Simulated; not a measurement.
# B2Cl2H4O2: one molecule under many settings, part 2 of 2

Gaussian basis; the settings change from run to run.

## 7. r2SCAN/6-31G*

Set apart from the defaults: charge -1, multiplicity 2.

File in.yaml:

```yaml
crystal:
  periodic: [false, false, false]
  atoms:
    - {symbol: Cl, position_ang: [-1.705034, -1.384088, 0.964686]}
    - {symbol: B, position_ang: [-0.713512, 0.131549, 0.834799]}
    - {symbol: O, position_ang: [0.791279, -0.186176, 0.767097]}
    - {symbol: B, position_ang: [0.798175, 0.115357, -0.751790]}
    - {symbol: Cl, position_ang: [1.950936, 1.413880, -1.179434]}
    - {symbol: O, position_ang: [-0.652615, 0.639801, -0.617057]}
    - {symbol: H, position_ang: [-0.984807, 0.979429, 1.623767]}
    - {symbol: H, position_ang: [1.009773, -1.097968, 0.987677]}
    - {symbol: H, position_ang: [0.870160, -0.875548, -1.418179]}
    - {symbol: H, position_ang: [-1.281354, 0.212664, -1.208665]}
basis:
  gaussian: {orbitals: "6-31G*"}
total_charge: -1
magnetization: {spin_polarized: true, initial_magnetization: 1}
hamiltonian: {xc: {name: r2SCAN}}
output: {forces: true}
```

Started as:

```
dft run in.yaml --threads 4 --pin off --events-out ev --progress --plain --max-ram 10444MiB
```

What it wrote, cut to the lines that bear on the results:

```text
Functional definition: r2SCAN
  name "r2SCAN"
  cite "Furness, Kaplan, Ning, Perdew & Sun, J. Phys. Chem. Lett. 11, 8208 (2020) doi:10.1021/acs.jpclett.0c02405"
  cite "Furness, Kaplan, Ning, Perdew & Sun, J. Phys. Chem. Lett. 11, 9248 (2020) doi:10.1021/acs.jpclett.0c03077"
  parent r2scan
[...]
1190 factors; their error is unknown
[...]
mean field -30553.86210401 eV, -1122.8337221710 hartree, gradient 7.1e-6 eV, S^2 0.753104; 3 other end points of the search recorded, 0 dependent functions left out
[...]
reference -30553.86211274 eV, -1122.8337224918 hartree; 33, 32 occupied and 73, 74 virtual orbitals, 1190 factors
Total energy: -30553.86211274 eV, -1122.8337224918 hartree
Atom 0 at    -1.705034    -1.384088     0.964686 Å, force    -0.660350    -0.892212     0.156417 eV/Å
Atom 1 at    -0.713512     0.131549     0.834799 Å, force     1.672313     1.235670    -1.007011 eV/Å
Atom 2 at     0.791279    -0.186176     0.767097 Å, force    -1.094007     4.146157    -1.206798 eV/Å
Atom 3 at     0.798175     0.115357    -0.751790 Å, force    -1.508210    -0.059199     1.538058 eV/Å
Atom 4 at     1.950936     1.413880    -1.179434 Å, force     0.874359     0.761191    -0.457865 eV/Å
Atom 5 at    -0.652615     0.639801    -0.617057 Å, force     3.021978     1.791618     2.738847 eV/Å
Atom 6 at    -0.984807     0.979429     1.623767 Å, force    -0.284908     0.084448     0.347584 eV/Å
Atom 7 at     1.009773    -1.097968     0.987677 Å, force     1.269726    -4.787166     1.274736 eV/Å
Atom 8 at     0.870160    -0.875548    -1.418179 Å, force     0.096341    -0.157289    -0.194407 eV/Å
Atom 9 at    -1.281354     0.212664    -1.208665 Å, force    -3.387243    -2.123219    -3.189561 eV/Å
Dipole moment:     0.063819     0.068172    -0.025895 e Å
```

It took 13 s on 4 threads of Arm Neoverse V2, shared host.

Largest force 5.114 eV/Å, ⟨S²⟩ 0.753.

## 8. r2SCANh/6-31G

This run has finite nuclei, high accuracy.

in.yaml: that of step 7 with these lines changed.

```diff
@@ -14,6 +14,4 @@
 basis:
-  gaussian: {orbitals: "6-31G*"}
-total_charge: -1
-magnetization: {spin_polarized: true, initial_magnetization: 1}
-hamiltonian: {xc: {name: r2SCAN}}
-output: {forces: true}
+  gaussian: {orbitals: 6-31G, nuclear_model: gaussian}
+hamiltonian: {xc: {name: r2SCANh}}
+accuracy: high
```

Launched as before.

What it wrote, cut to the lines that bear on the results:

```text
Functional definition: r2SCANh
  name "r2SCANh"
  cite "Bursch, Neugebauer, Ehlert & Grimme, J. Chem. Phys. 156, 134105 (2022) doi:10.1063/5.0086040"
  cite "Furness, Kaplan, Ning, Perdew & Sun, J. Phys. Chem. Lett. 11, 8208 (2020) doi:10.1021/acs.jpclett.0c02405"
  cite "Furness, Kaplan, Ning, Perdew & Sun, J. Phys. Chem. Lett. 11, 9248 (2020) doi:10.1021/acs.jpclett.0c03077"
  parent r2scan
[...]
1733 factors; integrals over basis functions are off by at most 4.1e-9 eV
[...]
mean field -30553.19782333 eV, -1122.8093103062 hartree, gradient 8.1e-9 eV, S^2 0.000000; 0 other end points of the search recorded, 0 dependent functions left out
reference -30553.19782387 eV, -1122.8093103259 hartree; 32, 32 occupied and 38, 38 virtual orbitals, 1733 factors
Total energy: -30553.19782387 eV, -1122.8093103259 hartree
```

Run time: 4.5 s. Hardware: 4 threads of Arm Neoverse V2, shared host.

## 9. BHLYP/def2-TZVPD

Set apart from the defaults: atoms shaken by 0.15 Å.

File in.yaml:

```yaml
crystal:
  periodic: [false, false, false]
  atoms:
    - {symbol: Cl, position_ang: [-1.806585, -1.286693, 1.086443]}
    - {symbol: B, position_ang: [-0.551288, 0.286342, 0.649663]}
    - {symbol: O, position_ang: [0.959371, -0.366565, 0.956357]}
    - {symbol: B, position_ang: [0.826721, 0.133079, -1.040710]}
    - {symbol: Cl, position_ang: [2.073002, 1.486692, -1.131764]}
    - {symbol: O, position_ang: [-0.852615, 0.585842, -0.622125]}
    - {symbol: H, position_ang: [-0.842382, 1.012290, 1.600673]}
    - {symbol: H, position_ang: [0.795361, -0.886291, 1.005236]}
    - {symbol: H, position_ang: [0.803453, -0.947738, -1.234489]}
    - {symbol: H, position_ang: [-1.281162, 0.099204, -1.232567]}
basis:
  gaussian: {orbitals: def2-TZVPD}
hamiltonian: {xc: {name: BHLYP}}
```

The command is unchanged.

What it wrote:

```text
Functional definition: BHLYP
  name "BHLYP"
  cite "Becke, J. Chem. Phys. 98, 1372 (1993) doi:10.1063/1.464304"
  cite "Becke, Phys. Rev. A 38, 3098 (1988) doi:10.1103/PhysRevA.38.3098"
  cite "Lee, Yang & Parr, Phys. Rev. B 37, 785 (1988) doi:10.1103/PhysRevB.37.785"
  parameter a = 0.5
  exchange = (1 - a)*b88_x + a*exact_x
  correlation = lyp_c
1688 factors; their error is unknown
mean field evaluation 1: about -30535.1162 eV, gradient 7.7e1 eV
mean field evaluation 2: about -30524.3417 eV, gradient 1.0e2 eV
mean field evaluation 4: about -30544.3752 eV, gradient 6.8e0 eV
mean field evaluation 8: about -30544.6005 eV, gradient 4.2e-1 eV
mean field evaluation 16: about -30544.6007 eV, gradient 3.8e-5 eV
mean field -30544.60070950 eV, -1122.4933722003 hartree, gradient 3.8e-5 eV, S^2 0.000000; 0 other end points of the search recorded, 0 dependent functions left out
reference -30544.60093264 eV, -1122.4933804004 hartree; 32, 32 occupied and 250, 250 virtual orbitals, 1688 factors
Total energy: -30544.60093264 eV, -1122.4933804004 hartree
```

Run time: 4 s. Hardware: 4 threads of Arm Neoverse V2, shared host; peak memory 0.72 GiB.

## 10. revPBE0/def2-mTZVPP

File in.yaml:

```yaml
crystal:
  periodic: [false, false, false]
  atoms:
    - {symbol: Cl, position_ang: [-1.705034, -1.384088, 0.964686]}
    - {symbol: B, position_ang: [-0.713512, 0.131549, 0.834799]}
    - {symbol: O, position_ang: [0.791279, -0.186176, 0.767097]}
    - {symbol: B, position_ang: [0.798175, 0.115357, -0.751790]}
    - {symbol: Cl, position_ang: [1.950936, 1.413880, -1.179434]}
    - {symbol: O, position_ang: [-0.652615, 0.639801, -0.617057]}
    - {symbol: H, position_ang: [-0.984807, 0.979429, 1.623767]}
    - {symbol: H, position_ang: [1.009773, -1.097968, 0.987677]}
    - {symbol: H, position_ang: [0.870160, -0.875548, -1.418179]}
    - {symbol: H, position_ang: [-1.281354, 0.212664, -1.208665]}
basis:
  gaussian: {orbitals: def2-mTZVPP}
hamiltonian: {xc: {name: revPBE0}}
output: {forces: true}
```

Launched as before.

What it wrote, cut to the lines that bear on the results:

```text
Functional definition: revPBE0
  name "revPBE0"
  cite "Zhang & Yang, Phys. Rev. Lett. 80, 890 (1998) doi:10.1103/PhysRevLett.80.890"
  cite "Adamo & Barone, J. Chem. Phys. 110, 6158 (1999) doi:10.1063/1.478522"
  cite "Perdew, Burke & Ernzerhof, Phys. Rev. Lett. 77, 3865 (1996) doi:10.1103/PhysRevLett.77.3865"
[...]
1424 factors; their error is unknown
[...]
mean field -30557.94319405 eV, -1122.9836994634 hartree, gradient 1.2e-5 eV, S^2 0.000000; 0 other end points of the search recorded, 0 dependent functions left out
[...]
reference -30557.94323442 eV, -1122.9837009471 hartree; 32, 32 occupied and 128, 128 virtual orbitals, 1424 factors
Total energy: -30557.94323442 eV, -1122.9837009471 hartree
Atom 0 at    -1.705034    -1.384088     0.964686 Å, force    -0.158487    -0.205820     0.042487 eV/Å
Atom 1 at    -0.713512     0.131549     0.834799 Å, force    -0.040325     0.154941     0.134637 eV/Å
Atom 2 at     0.791279    -0.186176     0.767097 Å, force     0.116444     0.008125     0.131924 eV/Å
Atom 3 at     0.798175     0.115357    -0.751790 Å, force     0.000279    -0.198162    -0.118453 eV/Å
Atom 4 at     1.950936     1.413880    -1.179434 Å, force     0.190470     0.189992    -0.085310 eV/Å
Atom 5 at    -0.652615     0.639801    -0.617057 Å, force    -0.095701     0.129456    -0.071518 eV/Å
Atom 6 at    -0.984807     0.979429     1.623767 Å, force    -0.002967    -0.002811     0.001407 eV/Å
Atom 7 at     1.009773    -1.097968     0.987677 Å, force     0.014331    -0.056136     0.002522 eV/Å
Atom 8 at     0.870160    -0.875548    -1.418179 Å, force     0.005179     0.011663     0.001507 eV/Å
Atom 9 at    -1.281354     0.212664    -1.208665 Å, force    -0.029224    -0.031249    -0.039202 eV/Å
Dipole moment:    -0.145591    -0.347677    -0.055598 e Å
```

It took 2.3 s on 4 threads of Arm Neoverse V2, shared host.

Largest force 0.282 eV/Å, dipole 1.83 D.

## 11. All runs side by side

```
              level  charge  multiplicity  geometry  functions  energy (eV)   time
   RPBE/aug-cc-pVDZ       0             1    scaled        182   -30560.015  2.4 s
    PBE0/def2-mTZVP       0             1   relaxed        142   -30549.949  1.5 s
 B97M-V/aug-cc-pVDZ       0             1   relaxed        182   -30556.051    8 s
      SPW92/pcseg-2       0             1    shaken        244   -30439.699  1.6 s
 wB97M-V/def2-TZVPP       0             1   relaxed        264   -30562.134   12 s
      r2SCAN/6-31G*      -1             2   relaxed        106   -30553.862   13 s
      r2SCANh/6-31G       0             1   relaxed         70   -30553.198  4.5 s
   BHLYP/def2-TZVPD       0             1    shaken        282   -30544.601    4 s
revPBE0/def2-mTZVPP       0             1   relaxed        160   -30557.943  2.3 s
```

## 12. Outcome

What follows sums up all 2 parts.

| quantity | value |
| --- | --- |
| runs | 9 |
| quickest | PBE0/def2-mTZVP, 1.5 s |
| slowest | r2SCAN/6-31G*, 13 s |
| spread of total energies, same state and geometry | 12.2 eV |
| dipole, same state and geometry | 1.83 to 1.87 D |

Run time spans a factor of 8, from PBE0/def2-mTZVP to r2SCAN/6-31G*. The jobs differ in tasks and options as well as level. The totals spread over 12 eV; they can't be compared across methods or bases. At the PBE0-D4/def2-TZVP geometry and in the same state, runs without warnings or point charges leave forces up to 0.37 eV/Å (wB97M-V/def2-TZVPP), against 4.9 eV/Å where the atoms were moved.
